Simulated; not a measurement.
# Rh (Rhodium): elastic constants

Aim: for Rh (Rhodium), compute its response and compute the elastic constants.

The COD entry's cell or inner coordinates are ideal or old and differ from later refinements, so a difference from it is no clean test against experiment.

Computed with an electronic-structure code (DFT PBE, scalar-relativistic, plane waves, PAW, unless a step's input says otherwise).

8 further runs of the same task are left out: 8 set aside as unsound or not needed.

**What was measured.**

“Thermal equation of state of rhodium characterized by XRD in a resistively heated diamond anvil cell”, 2024, pmc:11535440 quotes, for a bulk crystal of Rh: bulk modulus 264 ± 1 GPa.

The runs below are set against these values where they give the same quantity.

**1. The system as given**

It takes space group Fm-3m (No. 225, cubic). Conventional cell: a = 3.839 Å, b = 3.839 Å, c = 3.839 Å, α = 90.00°, β = 90.00°, γ = 90.00°. Around Rh (site symmetry m-3m) lie 12 Rh at 2.71 Å.

Coordinates:

```
Rh
1.0
     0.00000    1.91949    1.91949
     1.91949    0.00000    1.91949
     1.91949    1.91949    0.00000
Rh
1
Direct
  0.00000 0.00000 0.00000
```

This cell was relaxed beforehand with the same method: volume 14.14 Å³/atom, gap on the mesh none (metal).

**2. Elastic constants, atoms relaxed**

File input.yaml:

```yaml
crystal:
  lattice:
    - [0.0, 1.9194885315, 1.9194885315]
    - [1.9194885315, 0.0, 1.9194885315]
    - [1.9194885315, 1.9194885315, 0.0]
  atoms:
    - { symbol: Rh, position: [0.0, 0.0, 0.0] }
basis:
  ecutwfc: 420
kpoints:
  mp_grid: { grid: [8, 8, 8] }
hamiltonian:
  xc: pbe
scf:
  occupations: { method: fermi_dirac, width: 0.15 }
output:
  forces: true
  stress: true
  eigenvalues: true
elastic:
  mode: relaxed_ion
  amplitude: 0.005
```

On the command line:

```
dft run input.yaml --threads 1 --pin off --max-ram 2560MiB --backend cpu --events-out ev --progress --plain --runs-dir out
```

The program printed:

```text
Warning: RAYON_NUM_THREADS=1 ignored (pool sized by the plan → 1); use --threads N
Engine: dft, aarch64-unknown-linux-gnu
Pseudopotentials: kind: paw
Pseudopotential: Rh, paw, valence charge 17, recommended cutoff 420 eV (normal), Rh.paw
Functional definition: PBE
  parameter kappa = 0.804
  parameter beta = 0.06672455060314922
  exchange = pbe_x(kappa = kappa, mu = beta*pi^2/3)
  correlation = pbe_c(beta = beta)
Crystal: 1 atoms, lattice volume = 14.144 Å³
Basis set: ecut = 420 eV, 283 PW (Γ), exchange–correlation on 40×40×40 points (8 copies of the dense FFT grid, shifted against one another)
Bands: 13, of which v1, the nominal top of the filled ones, is band 9 counted from 1 (8 counted from 0)
Symmetry: 48 space group operations
Space group: Fm-3m (ITA 225), of the structure as read, at distance tolerance 2.4e-5 Å
k-points: 29 of 512
Non-local potential: Rh, projectors of the file, l = 0: 3, l = 1: 2, l = 2: 2, l = 3: 1
PAW form: soft (Blöchl's): semilocal exchange-correlation on the pseudo side does not see the compensation charge
PAW one-centre angular grid: Rh, 590 points (default); XC on 64 Gauss nodes
Initial density: superposition of atomic densities (neutral atoms: chi_scale 0, normalization atom), corrected by the library's trained network
Initial wavefunctions: pseudopotential atomic-orbital guess
Functional: x = pbe(κ = 0.804, μ = 0.2195149727645171), c = pbe(β = 0.06672455060314922)
SCF iter   1: F=—  HF=-6402.924929 eV  |F-HF|=—  |Δ(HF+E_count)|=         —  Δρ=4.60e-3  dr2=2.30e-3  ethr=1.77e-3  ⟨swp⟩=5.0  Hψ=2048  notcnv=0
preconditioner: auto → none  [metal: Δε(μ)=0.084 eV  Ē_g=13.736 eV  σ=0.150 eV  W_gap=0.14  n_scr=0 (ndim 8)  ℏωp=29.6 eV  f_vac=0.000  D(μ)=1.70/eV (n_scr^D=26)]
SCF iter   2: F=—  HF=-6402.924496 eV  |F-HF|=—  |Δ(HF+E_count)|=   4.33e-4  Δρ=2.17e-3  dr2=3.33e-4  ethr=1.35e-5  ⟨swp⟩=2.4  Hψ=785  notcnv=0
SCF iter   3: F=—  HF=-6402.924414 eV  |F-HF|=—  |Δ(HF+E_count)|=   8.13e-5  Δρ=9.53e-4  dr2=2.06e-5  ethr=1.96e-6  ⟨swp⟩=2.6  Hψ=593  notcnv=0
SCF iter   4: F=—  HF=-6402.924431 eV  |F-HF|=—  |Δ(HF+E_count)|=   1.67e-5  Δρ=1.16e-4  dr2=1.11e-6  ethr=1.21e-7  ⟨swp⟩=2.0  Hψ=624  notcnv=0
SCF iter   5: F=—  HF=-6402.924427 eV  |F-HF|=—  |Δ(HF+E_count)|=   3.62e-6  Δρ=1.97e-5  dr2=2.54e-8  ethr=6.52e-9  ⟨swp⟩=2.7  Hψ=549  notcnv=0
SCF iter   6: F=—  HF=-6402.924427 eV  |F-HF|=—  |Δ(HF+E_count)|=   1.18e-8  Δρ=7.24e-7  dr2=1.14e-11  ethr=1.50e-10  ⟨swp⟩=2.3  Hψ=477  notcnv=0
SCF iter   7: F=—  HF=-6402.924427 eV  |F-HF|=—  |Δ(HF+E_count)|=  2.09e-11  Δρ=1.95e-7  dr2=3.18e-12  ethr=6.71e-14 (applied; sched 1.00e-12)  ⟨swp⟩=2.2  Hψ=635  notcnv=0
SCF iter   8: F=-6402.924427 eV  HF=-6402.924427 eV  |F-HF|=9.09e-13  |Δ(HF+E_count)|=    0.00e0  Δρ=2.21e-8  dr2=6.60e-14  ethr=1.00e-12  ⟨swp⟩=3.1  Hψ=1398  notcnv=0
SCF 1 converged in 8 iterations: F = -6402.924427 eV  dr2 = 6.60e-14
Crystal: 1 atoms, lattice volume = 14.003 Å³
Symmetry: 16 space group operations
k-points: 59 of 512
Initial density: handed on by an earlier stage of this run
Initial wavefunctions: those handed on with the density
iter 1 solved again at ethr=1.09e-6 eV; its pass at ethr=3.10e-3 eV (dr2=1.86e-4 eV) is discarded
SCF iter   1: F=—  HF=-6402.922730 eV  |F-HF|=—  |Δ(HF+E_count)|=         —  Δρ=1.47e-3  dr2=1.42e-4  ethr=1.09e-6  ⟨swp⟩=2.0  Hψ=5309  notcnv=0
preconditioner: auto → none  [metal: Δε(μ)=0.071 eV  Ē_g=13.830 eV  σ=0.150 eV  W_gap=0.12  n_scr=0 (ndim 8)  ℏωp=29.8 eV  f_vac=0.000  D(μ)=1.67/eV (n_scr^D=18)]
SCF iter   2: F=—  HF=-6402.922701 eV  |F-HF|=—  |Δ(HF+E_count)|=   2.87e-5  Δρ=6.50e-4  dr2=1.61e-5  ethr=8.38e-7  ⟨swp⟩=2.2  Hψ=1098  notcnv=0
SCF iter   3: F=—  HF=-6402.922698 eV  |F-HF|=—  |Δ(HF+E_count)|=   2.69e-6  Δρ=3.11e-4  dr2=2.72e-6  ethr=9.49e-8  ⟨swp⟩=2.7  Hψ=1230  notcnv=0
SCF iter   4: F=—  HF=-6402.922703 eV  |F-HF|=—  |Δ(HF+E_count)|=   4.79e-6  Δρ=8.55e-5  dr2=2.16e-7  ethr=1.60e-8  ⟨swp⟩=1.0  Hψ=767  notcnv=0
SCF iter   5: F=—  HF=-6402.922701 eV  |F-HF|=—  |Δ(HF+E_count)|=   1.72e-6  Δρ=1.14e-5  dr2=3.78e-9  ethr=1.27e-9  ⟨swp⟩=2.0  Hψ=1204  notcnv=0
SCF iter   6: F=—  HF=-6402.922701 eV  |F-HF|=—  |Δ(HF+E_count)|=   3.05e-9  Δρ=8.37e-7  dr2=2.31e-11  ethr=2.22e-11  ⟨swp⟩=2.3  Hψ=1246  notcnv=0
SCF iter   7: F=—  HF=-6402.922701 eV  |F-HF|=—  |Δ(HF+E_count)|=  3.64e-12  Δρ=1.47e-7  dr2=7.11e-13  ethr=1.36e-13 (applied; sched 1.00e-12)  ⟨swp⟩=1.7  Hψ=1044  notcnv=0
SCF iter   8: F=-6402.922701 eV  HF=-6402.922701 eV  |F-HF|=9.09e-13  |Δ(HF+E_count)|=    0.00e0  Δρ=6.53e-9  dr2=1.86e-15  ethr=1.00e-12  ⟨swp⟩=4.0  Hψ=2555  notcnv=0
SCF 2 converged in 8 iterations: F = -6402.922701 eV  dr2 = 1.86e-15
Crystal: 1 atoms, lattice volume = 14.286 Å³
iter 1 solved again at ethr=2.82e-9 eV; its pass at ethr=3.10e-3 eV (dr2=4.79e-7 eV) is discarded
SCF iter   1: F=—  HF=-6402.922741 eV  |F-HF|=—  |Δ(HF+E_count)|=         —  Δρ=2.27e-4  dr2=4.87e-7  ethr=2.82e-9  ⟨swp⟩=2.2  Hψ=5059  notcnv=0
preconditioner: auto → none  [metal: Δε(μ)=0.066 eV  Ē_g=13.617 eV  σ=0.150 eV  W_gap=0.11  n_scr=0 (ndim 8)  ℏωp=29.5 eV  f_vac=0.000  D(μ)=1.72/eV (n_scr^D=26)]
SCF iter   2: F=—  HF=-6402.922751 eV  |F-HF|=—  |Δ(HF+E_count)|=   9.15e-6  Δρ=1.11e-4  dr2=8.11e-8  ethr=2.82e-9  ⟨swp⟩=2.4  Hψ=1108  notcnv=0
SCF iter   3: F=—  HF=-6402.922753 eV  |F-HF|=—  |Δ(HF+E_count)|=   2.47e-6  Δρ=5.34e-5  dr2=1.80e-8  ethr=4.77e-10  ⟨swp⟩=2.7  Hψ=1188  notcnv=0
SCF iter   4: F=—  HF=-6402.922754 eV  |F-HF|=—  |Δ(HF+E_count)|=   7.45e-7  Δρ=1.35e-6  dr2=2.48e-11  ethr=1.06e-10  ⟨swp⟩=1.9  Hψ=1026  notcnv=0
SCF iter   5: F=—  HF=-6402.922754 eV  |F-HF|=—  |Δ(HF+E_count)|=  2.44e-10  Δρ=3.38e-7  dr2=1.82e-12  ethr=1.46e-13 (applied; sched 1.00e-12)  ⟨swp⟩=2.5  Hψ=1325  notcnv=0
SCF iter   6: F=-6402.922754 eV  HF=-6402.922754 eV  |F-HF|=9.09e-13  |Δ(HF+E_count)|=  1.91e-11  Δρ=2.53e-8  dr2=1.20e-14  ethr=1.00e-12  ⟨swp⟩=3.0  Hψ=2903  notcnv=0
SCF 3 converged in 6 iterations: F = -6402.922754 eV  dr2 = 1.20e-14
Crystal: 1 atoms, lattice volume = 14.215 Å³
SCF iter   1: F=—  HF=-6402.924006 eV  |F-HF|=—  |Δ(HF+E_count)|=         —  Δρ=2.65e-5  dr2=2.21e-9  ethr=1.00e-12  ⟨swp⟩=9.1  Hψ=6237  notcnv=0
preconditioner: auto → none  [metal: Δε(μ)=0.075 eV  Ē_g=13.672 eV  σ=0.150 eV  W_gap=0.12  n_scr=0 (ndim 8)  ℏωp=29.5 eV  f_vac=0.000  D(μ)=1.71/eV (n_scr^D=26)]
SCF iter   2: F=—  HF=-6402.924006 eV  |F-HF|=—  |Δ(HF+E_count)|=   1.50e-7  Δρ=1.32e-5  dr2=5.44e-10  ethr=1.00e-12  ⟨swp⟩=2.0  Hψ=1504  notcnv=0
SCF iter   3: F=—  HF=-6402.924006 eV  |F-HF|=—  |Δ(HF+E_count)|=   5.00e-8  Δρ=3.11e-7  dr2=6.49e-12  ethr=1.00e-12  ⟨swp⟩=2.0  Hψ=1045  notcnv=0
SCF iter   4: F=—  HF=-6402.924006 eV  |F-HF|=—  |Δ(HF+E_count)|=  5.46e-12  Δρ=8.22e-8  dr2=4.79e-13  ethr=3.82e-14 (applied; sched 1.00e-12)  ⟨swp⟩=2.6  Hψ=1236  notcnv=0
SCF iter   5: F=-6402.924006 eV  HF=-6402.924006 eV  |F-HF|=9.09e-13  |Δ(HF+E_count)|=  9.09e-13  Δρ=2.68e-8  dr2=1.60e-14  ethr=1.00e-12  ⟨swp⟩=4.0  Hψ=2358  notcnv=0
SCF 4 converged in 5 iterations: F = -6402.924006 eV  dr2 = 1.60e-14
Crystal: 1 atoms, lattice volume = 14.074 Å³
SCF iter   1: F=—  HF=-6402.924009 eV  |F-HF|=—  |Δ(HF+E_count)|=         —  Δρ=5.13e-5  dr2=7.71e-9  ethr=1.00e-12  ⟨swp⟩=9.3  Hψ=6394  notcnv=0
preconditioner: auto → none  [metal: Δε(μ)=0.077 eV  Ē_g=13.779 eV  σ=0.150 eV  W_gap=0.13  n_scr=0 (ndim 8)  ℏωp=29.7 eV  f_vac=0.000  D(μ)=1.68/eV (n_scr^D=26)]
SCF iter   2: F=—  HF=-6402.924009 eV  |F-HF|=—  |Δ(HF+E_count)|=   6.46e-7  Δρ=2.56e-5  dr2=1.92e-9  ethr=1.00e-12  ⟨swp⟩=2.0  Hψ=1535  notcnv=0
SCF iter   3: F=—  HF=-6402.924010 eV  |F-HF|=—  |Δ(HF+E_count)|=   2.16e-7  Δρ=4.11e-7  dr2=1.70e-11  ethr=1.00e-12  ⟨swp⟩=2.0  Hψ=1060  notcnv=0
SCF iter   4: F=—  HF=-6402.924010 eV  |F-HF|=—  |Δ(HF+E_count)|=  9.09e-13  Δρ=9.86e-8  dr2=5.90e-13  ethr=1.00e-13 (applied; sched 1.00e-12)  ⟨swp⟩=2.6  Hψ=1217  notcnv=0
SCF iter   5: F=-6402.924010 eV  HF=-6402.924010 eV  |F-HF|=4.55e-12  |Δ(HF+E_count)|=  9.09e-13  Δρ=3.11e-8  dr2=2.73e-14  ethr=1.00e-12  ⟨swp⟩=4.0  Hψ=2520  notcnv=0
SCF 5 converged in 5 iterations: F = -6402.924010 eV  dr2 = 2.73e-14
Symmetry: 8 space group operations
k-points: 95 of 512
iter 1 solved again at ethr=5.01e-7 eV; its pass at ethr=3.10e-3 eV (dr2=8.53e-5 eV) is discarded
SCF iter   1: F=—  HF=-6402.923727 eV  |F-HF|=—  |Δ(HF+E_count)|=         —  Δρ=1.71e-3  dr2=8.31e-5  ethr=5.01e-7  ⟨swp⟩=2.3  Hψ=8759  notcnv=0
preconditioner: auto → none  [metal: Δε(μ)=0.042 eV  Ē_g=13.725 eV  σ=0.150 eV  W_gap=0.07  n_scr=0 (ndim 8)  ℏωp=29.6 eV  f_vac=0.000  D(μ)=1.69/eV (n_scr^D=26)]
SCF iter   2: F=—  HF=-6402.923713 eV  |F-HF|=—  |Δ(HF+E_count)|=   1.43e-5  Δρ=4.93e-4  dr2=5.36e-6  ethr=4.89e-7  ⟨swp⟩=1.0  Hψ=1235  notcnv=0
SCF iter   3: F=—  HF=-6402.923714 eV  |F-HF|=—  |Δ(HF+E_count)|=   1.37e-6  Δρ=1.54e-4  dr2=5.20e-7  ethr=3.15e-8  ⟨swp⟩=1.0  Hψ=1235  notcnv=0
SCF iter   4: F=—  HF=-6402.923714 eV  |F-HF|=—  |Δ(HF+E_count)|=   3.89e-7  Δρ=8.68e-6  dr2=5.82e-9  ethr=3.06e-9  ⟨swp⟩=1.4  Hψ=1434  notcnv=0
SCF iter   5: F=—  HF=-6402.923714 eV  |F-HF|=—  |Δ(HF+E_count)|=  2.22e-10  Δρ=3.65e-6  dr2=6.28e-10  ethr=3.42e-11  ⟨swp⟩=2.6  Hψ=2143  notcnv=0
SCF iter   6: F=—  HF=-6402.923714 eV  |F-HF|=—  |Δ(HF+E_count)|=  1.98e-10  Δρ=7.96e-7  dr2=3.80e-11  ethr=3.69e-12  ⟨swp⟩=2.4  Hψ=1692  notcnv=0
SCF iter   7: F=—  HF=-6402.923714 eV  |F-HF|=—  |Δ(HF+E_count)|=  9.09e-12  Δρ=1.22e-7  dr2=8.65e-13  ethr=2.23e-13 (applied; sched 1.00e-12)  ⟨swp⟩=2.7  Hψ=1821  notcnv=0
SCF iter   8: F=-6402.923714 eV  HF=-6402.923714 eV  |F-HF|=9.09e-13  |Δ(HF+E_count)|=  9.09e-13  Δρ=1.49e-8  dr2=9.40e-15  ethr=1.00e-12  ⟨swp⟩=4.0  Hψ=4092  notcnv=0
SCF 6 converged in 8 iterations: F = -6402.923714 eV  dr2 = 9.40e-15
iter 1 solved again at ethr=1.79e-9 eV; its pass at ethr=3.10e-3 eV (dr2=3.04e-7 eV) is discarded
SCF iter   1: F=—  HF=-6402.923707 eV  |F-HF|=—  |Δ(HF+E_count)|=         —  Δρ=1.74e-4  dr2=3.00e-7  ethr=1.79e-9  ⟨swp⟩=2.2  Hψ=8023  notcnv=0
preconditioner: auto → none  [metal: Δε(μ)=0.045 eV  Ē_g=13.725 eV  σ=0.150 eV  W_gap=0.08  n_scr=0 (ndim 8)  ℏωp=29.6 eV  f_vac=0.000  D(μ)=1.69/eV (n_scr^D=26)]
SCF iter   2: F=—  HF=-6402.923712 eV  |F-HF|=—  |Δ(HF+E_count)|=   5.69e-6  Δρ=8.47e-5  dr2=4.20e-8  ethr=1.76e-9  ⟨swp⟩=2.4  Hψ=1837  notcnv=0
SCF iter   3: F=—  HF=-6402.923714 eV  |F-HF|=—  |Δ(HF+E_count)|=   1.46e-6  Δρ=4.52e-5  dr2=7.93e-9  ethr=2.47e-10  ⟨swp⟩=2.7  Hψ=1955  notcnv=0
SCF iter   4: F=—  HF=-6402.923714 eV  |F-HF|=—  |Δ(HF+E_count)|=   5.09e-7  Δρ=1.80e-5  dr2=1.43e-9  ethr=4.66e-11  ⟨swp⟩=1.0  Hψ=1235  notcnv=0
SCF iter   5: F=—  HF=-6402.923714 eV  |F-HF|=—  |Δ(HF+E_count)|=   9.01e-8  Δρ=3.57e-6  dr2=5.61e-11  ethr=8.40e-12  ⟨swp⟩=1.0  Hψ=1235  notcnv=0
SCF iter   6: F=—  HF=-6402.923714 eV  |F-HF|=—  |Δ(HF+E_count)|=   3.64e-9  Δρ=3.50e-7  dr2=4.54e-13  ethr=3.30e-13 (applied; sched 1.00e-12)  ⟨swp⟩=2.1  Hψ=1710  notcnv=0
SCF iter   7: F=-6402.923714 eV  HF=-6402.923714 eV  |F-HF|=0.00e0  |Δ(HF+E_count)|=  3.82e-11  Δρ=2.20e-8  dr2=6.30e-15  ethr=1.00e-12  ⟨swp⟩=4.0  Hψ=4032  notcnv=0
SCF 7 converged in 7 iterations: F = -6402.923714 eV  dr2 = 6.30e-15
SCF iter   1: F=—  HF=-6402.924256 eV  |F-HF|=—  |Δ(HF+E_count)|=         —  Δρ=6.14e-5  dr2=1.11e-8  ethr=1.00e-12  ⟨swp⟩=8.8  Hψ=9701  notcnv=0
preconditioner: auto → none  [metal: Δε(μ)=0.064 eV  Ē_g=13.726 eV  σ=0.150 eV  W_gap=0.11  n_scr=0 (ndim 8)  ℏωp=29.6 eV  f_vac=0.000  D(μ)=1.70/eV (n_scr^D=26)]
SCF iter   2: F=—  HF=-6402.924256 eV  |F-HF|=—  |Δ(HF+E_count)|=   9.02e-7  Δρ=3.07e-5  dr2=2.76e-9  ethr=1.00e-12  ⟨swp⟩=2.0  Hψ=2448  notcnv=0
SCF iter   3: F=—  HF=-6402.924257 eV  |F-HF|=—  |Δ(HF+E_count)|=   3.01e-7  Δρ=3.76e-7  dr2=1.30e-11  ethr=1.00e-12  ⟨swp⟩=2.0  Hψ=1671  notcnv=0
SCF iter   4: F=—  HF=-6402.924257 eV  |F-HF|=—  |Δ(HF+E_count)|=    0.00e0  Δρ=9.28e-8  dr2=5.83e-13  ethr=7.67e-14 (applied; sched 1.00e-12)  ⟨swp⟩=2.6  Hψ=1997  notcnv=0
SCF iter   5: F=-6402.924257 eV  HF=-6402.924257 eV  |F-HF|=1.82e-12  |Δ(HF+E_count)|=  9.09e-13  Δρ=2.91e-8  dr2=2.55e-14  ethr=1.00e-12  ⟨swp⟩=4.0  Hψ=4085  notcnv=0
SCF 8 converged in 5 iterations: F = -6402.924257 eV  dr2 = 2.55e-14
SCF iter   1: F=—  HF=-6402.924256 eV  |F-HF|=—  |Δ(HF+E_count)|=         —  Δρ=6.14e-5  dr2=1.11e-8  ethr=1.00e-12  ⟨swp⟩=9.2  Hψ=9974  notcnv=0
SCF iter   2: F=—  HF=-6402.924256 eV  |F-HF|=—  |Δ(HF+E_count)|=   9.02e-7  Δρ=3.07e-5  dr2=2.76e-9  ethr=1.00e-12  ⟨swp⟩=2.0  Hψ=2451  notcnv=0
SCF iter   3: F=—  HF=-6402.924257 eV  |F-HF|=—  |Δ(HF+E_count)|=   3.01e-7  Δρ=3.72e-7  dr2=1.28e-11  ethr=1.00e-12  ⟨swp⟩=2.0  Hψ=1667  notcnv=0
SCF iter   4: F=—  HF=-6402.924257 eV  |F-HF|=—  |Δ(HF+E_count)|=  9.09e-13  Δρ=9.33e-8  dr2=5.92e-13  ethr=7.52e-14 (applied; sched 1.00e-12)  ⟨swp⟩=2.5  Hψ=1970  notcnv=0
SCF iter   5: F=-6402.924257 eV  HF=-6402.924257 eV  |F-HF|=9.09e-13  |Δ(HF+E_count)|=  9.09e-13  Δρ=2.93e-8  dr2=2.57e-14  ethr=1.00e-12  ⟨swp⟩=4.0  Hψ=4073  notcnv=0
SCF 9 converged in 5 iterations: F = -6402.924257 eV  dr2 = 2.57e-14
SCF converged after 8 iterations
Free energy (F): -6402.924427 eV
Harris-Foulkes:  -6402.924427 eV  (|F-HF|=9.09e-13)
Internal energy: -6402.803421 eV  (E = F + TS)
E sigma→0 (E₀):  -6402.863924 eV
Entropy (-TS):   -0.121006 eV (-121.006 meV/atom)
Fermi energy:    21.634961 eV
--- Per-component energies (eV) ---
  E_band       = -96.448526
  E_kinetic    = 572.855780
  E_local      = -1598.954370  (includes V_loc(G=0)·N_el)
  E_nonlocal   = 354.836208
  E_hartree    = 562.138446
  E_xc         = -221.671906
  E_vxc        = -278.257927  (∫ρ·V_xc dr)
  E_paw        = -3586.985469  (= ΣΔE_a)
  E_vpaw       = -271.205966  (= ΣTr[D̂ρ^β])
  E_aug_tail   = 0.000845  (compensation charges beyond the density's cutoff)
  E_ewald      = -2485.022956
  E_smearing   = -0.121006  (= −TS)
  E_closure    = 0.000000  (closes the sum)
  Σ components = -6402.924427   (vs F -6402.924427, Δ=0.00e0)
--- Forces (eV/Å), atoms counted from 1 ---
  atom   1  Rh    -0.00000000     0.00000000    -0.00000000
  max |Σ_I F_I| component: 5.75e-32 eV/Å
--- Stress (GPa, compression-positive) ---
       -0.008640       0.000000      -0.000000
        0.000000      -0.008640      -0.000000
       -0.000000      -0.000000      -0.008640
  P = ⅓ Tr σ = -0.0086 GPa (-0.086 kbar)
--- Band table (eV; the first three rows and the last of 29) ---
  k-point 0: bands = ["-57.1596", "-24.6664", "-24.6664", "-24.6664", "13.8343", "18.6674", "18.6674", "18.6674", "20.6656", "20.6656", "37.4147", "42.6016", "42.6016"]
  k-point 1: bands = ["-57.1451", "-24.7666", "-24.6801", "-24.6801", "14.4222", "18.4444", "18.8744", "18.8744", "20.5727", "20.5727", "38.1696", "40.1737", "43.4429"]
  k-point 2: bands = ["-57.1098", "-25.0048", "-24.7129", "-24.7129", "15.6065", "18.5324", "19.0150", "19.0150", "20.8278", "20.8278", "36.4230", "38.8805", "45.4105"]
  k-point 28: bands = ["-57.0266", "-25.1051", "-25.1051", "-24.9184", "16.8005", "17.9660", "17.9660", "20.4703", "22.5648", "31.0162", "31.0162", "32.5641", "33.9826"]
--- Elastic constants: 2 strain directions × 4 members + reference (group order 48) ---
  dense FFT box of the reference and of every strained cell: 20×20×20
  strains applied: 11, 23; error gains: componentwise 1.00 (the most a stress slope's error grows in a printed constant), spectral 1.73 (1 for all six strains in a standard setting)
  C = ∂σ_k/∂η_j (tension-positive GPa; Voigt order 11 22 33 23 13 12):
       387.951    179.993    179.993     -0.000      0.000      0.000
       179.993    387.951    179.993      0.000     -0.000     -0.000
       179.993    179.993    387.951      0.000      0.000     -0.000
         0.000      0.000     -0.000    165.015     -0.000     -0.000
        -0.000      0.000      0.000      0.000    165.015      0.000
        -0.000      0.000     -0.000     -0.000     -0.000    165.015
  reference stress σ⁰ (GPa):      0.009      0.009      0.009      0.000      0.000     -0.000
  C* (energy form; C + prestress term) asymmetry max|C*_kj − C*_jk| = 2.842e-14 GPa — a small one proves nothing (zero by symmetry where the batch's group is 432, −43m or m−3m); a large one is finite-difference/SCF noise where every solve meets its electron count
  moduli (Voigt/Reuss/Hill, GPa): K = 249.31/249.31/249.31   G = 140.60/133.64/137.12   E = 347.63   ν = 0.268
  mechanically stable: yes (min eigenvalue of sym C = 165.01 GPa)
  strain η (Voigt 11):  stress-route row diagonal C_11 = 387.95 GPa, energy-path curvature d²(F+E_count+ΔE)/dδ²/Ω₀ = 387.99 GPa
    cells at ±δ against ±2δ: C21 180.04 and 180.19 GPa, apart by 0.04 % of the column's largest entry
         δ    σ_11 (GPa)             F (eV)   n_scf  n_hpsi   n_pw
    -1.000e-2      -4.0004       -6402.9227012       8   15251    290   relax 0 steps, max|allowed force component| 0.00e0 eV/Å
    -5.000e-3      -1.9630       -6402.9240097       5   13528    290   relax 0 steps, max|allowed force component| 0.00e0 eV/Å
     5.000e-3       1.9165       -6402.9240065       5   13184    290   relax 0 steps, max|allowed force component| 0.00e0 eV/Å
     1.000e-2       3.7583       -6402.9227537       6   13425    291   relax 0 steps, max|allowed force component| 0.00e0 eV/Å
  strain η (Voigt 23):  stress-route row diagonal C_44 = 165.01 GPa, energy-path curvature d²(F+E_count+ΔE)/dδ²/Ω₀ = 165.11 GPa
    cells at ±δ against ±2δ: C44 165.04 and 165.10 GPa, apart by 0.04 % of the column's largest entry
         δ    σ_23 (GPa)             F (eV)   n_scf  n_hpsi   n_pw
    -1.000e-2      -1.6510       -6402.9237143       8   23699    291   relax 0 steps, max|allowed force component| 0.00e0 eV/Å
    -5.000e-3      -0.8252       -6402.9242567       5   21433    290   relax 0 steps, max|allowed force component| 0.00e0 eV/Å
     5.000e-3       0.8252       -6402.9242567       5   21200    290   relax 0 steps, max|allowed force component| 0.00e0 eV/Å
     1.000e-2       1.6510       -6402.9237143       7   21327    291   relax 0 steps, max|allowed force component| 0.00e0 eV/Å
```

It took 6.8 s on 1 thread of Arm Neoverse V2, shared host; peak memory 0.28 GiB.

What follows for a polycrystal (Hill averages; density 12.081 g/cm³):

| quantity | value |
| --- | --- |
| bulk modulus B | 249.3 GPa |
| shear modulus G | 137.1 GPa |
| B/G | 1.82 |
| universal anisotropy index | 0.26 |
| sound speeds v_l, v_t | 5981, 3369 m/s |
| Debye temperature Θ | 461 K |

Young's modulus by Cartesian direction:

| direction | E (GPa) |
| --- | --- |
| (1, 0, 0) | 274 |
| (0, 1, 0) | 274 |
| (0, 0, 1) | 274 |
| (1, 1, 0) | 362 |
| (1, 0, 1) | 362 |
| (0, 1, 1) | 362 |
| (1, 1, 1) | 406 |

**3. Outcome**

| quantity | value |
| --- | --- |
| C11, C12, C44 (relaxed-ion) | 388, 180, 165 GPa |
| B, G, E (Hill) (relaxed-ion) | 249, 137, 348 GPa |
| Poisson ratio (relaxed-ion) | 0.27 |
| Debye temperature | 461 K |

The tensor is positive definite (least eigenvalue 165 GPa), so the crystal resists every homogeneous strain. By Pugh's rule of thumb B/G = 1.82 (over 1.75) points to a ductile solid; Young's modulus ranges from about 274 to 406 GPa with direction. Measured bulk modulus of Rh: 264 GPa (quoted in “Thermal equation of state of rhodium characterized by XRD in a resistively heated diamond anvil cell”, 2024, pmc:11535440). This calculation gives 249 GPa (-5.6 %). The run is for a static lattice at zero temperature. For a metal these values are sensitive to the k mesh.
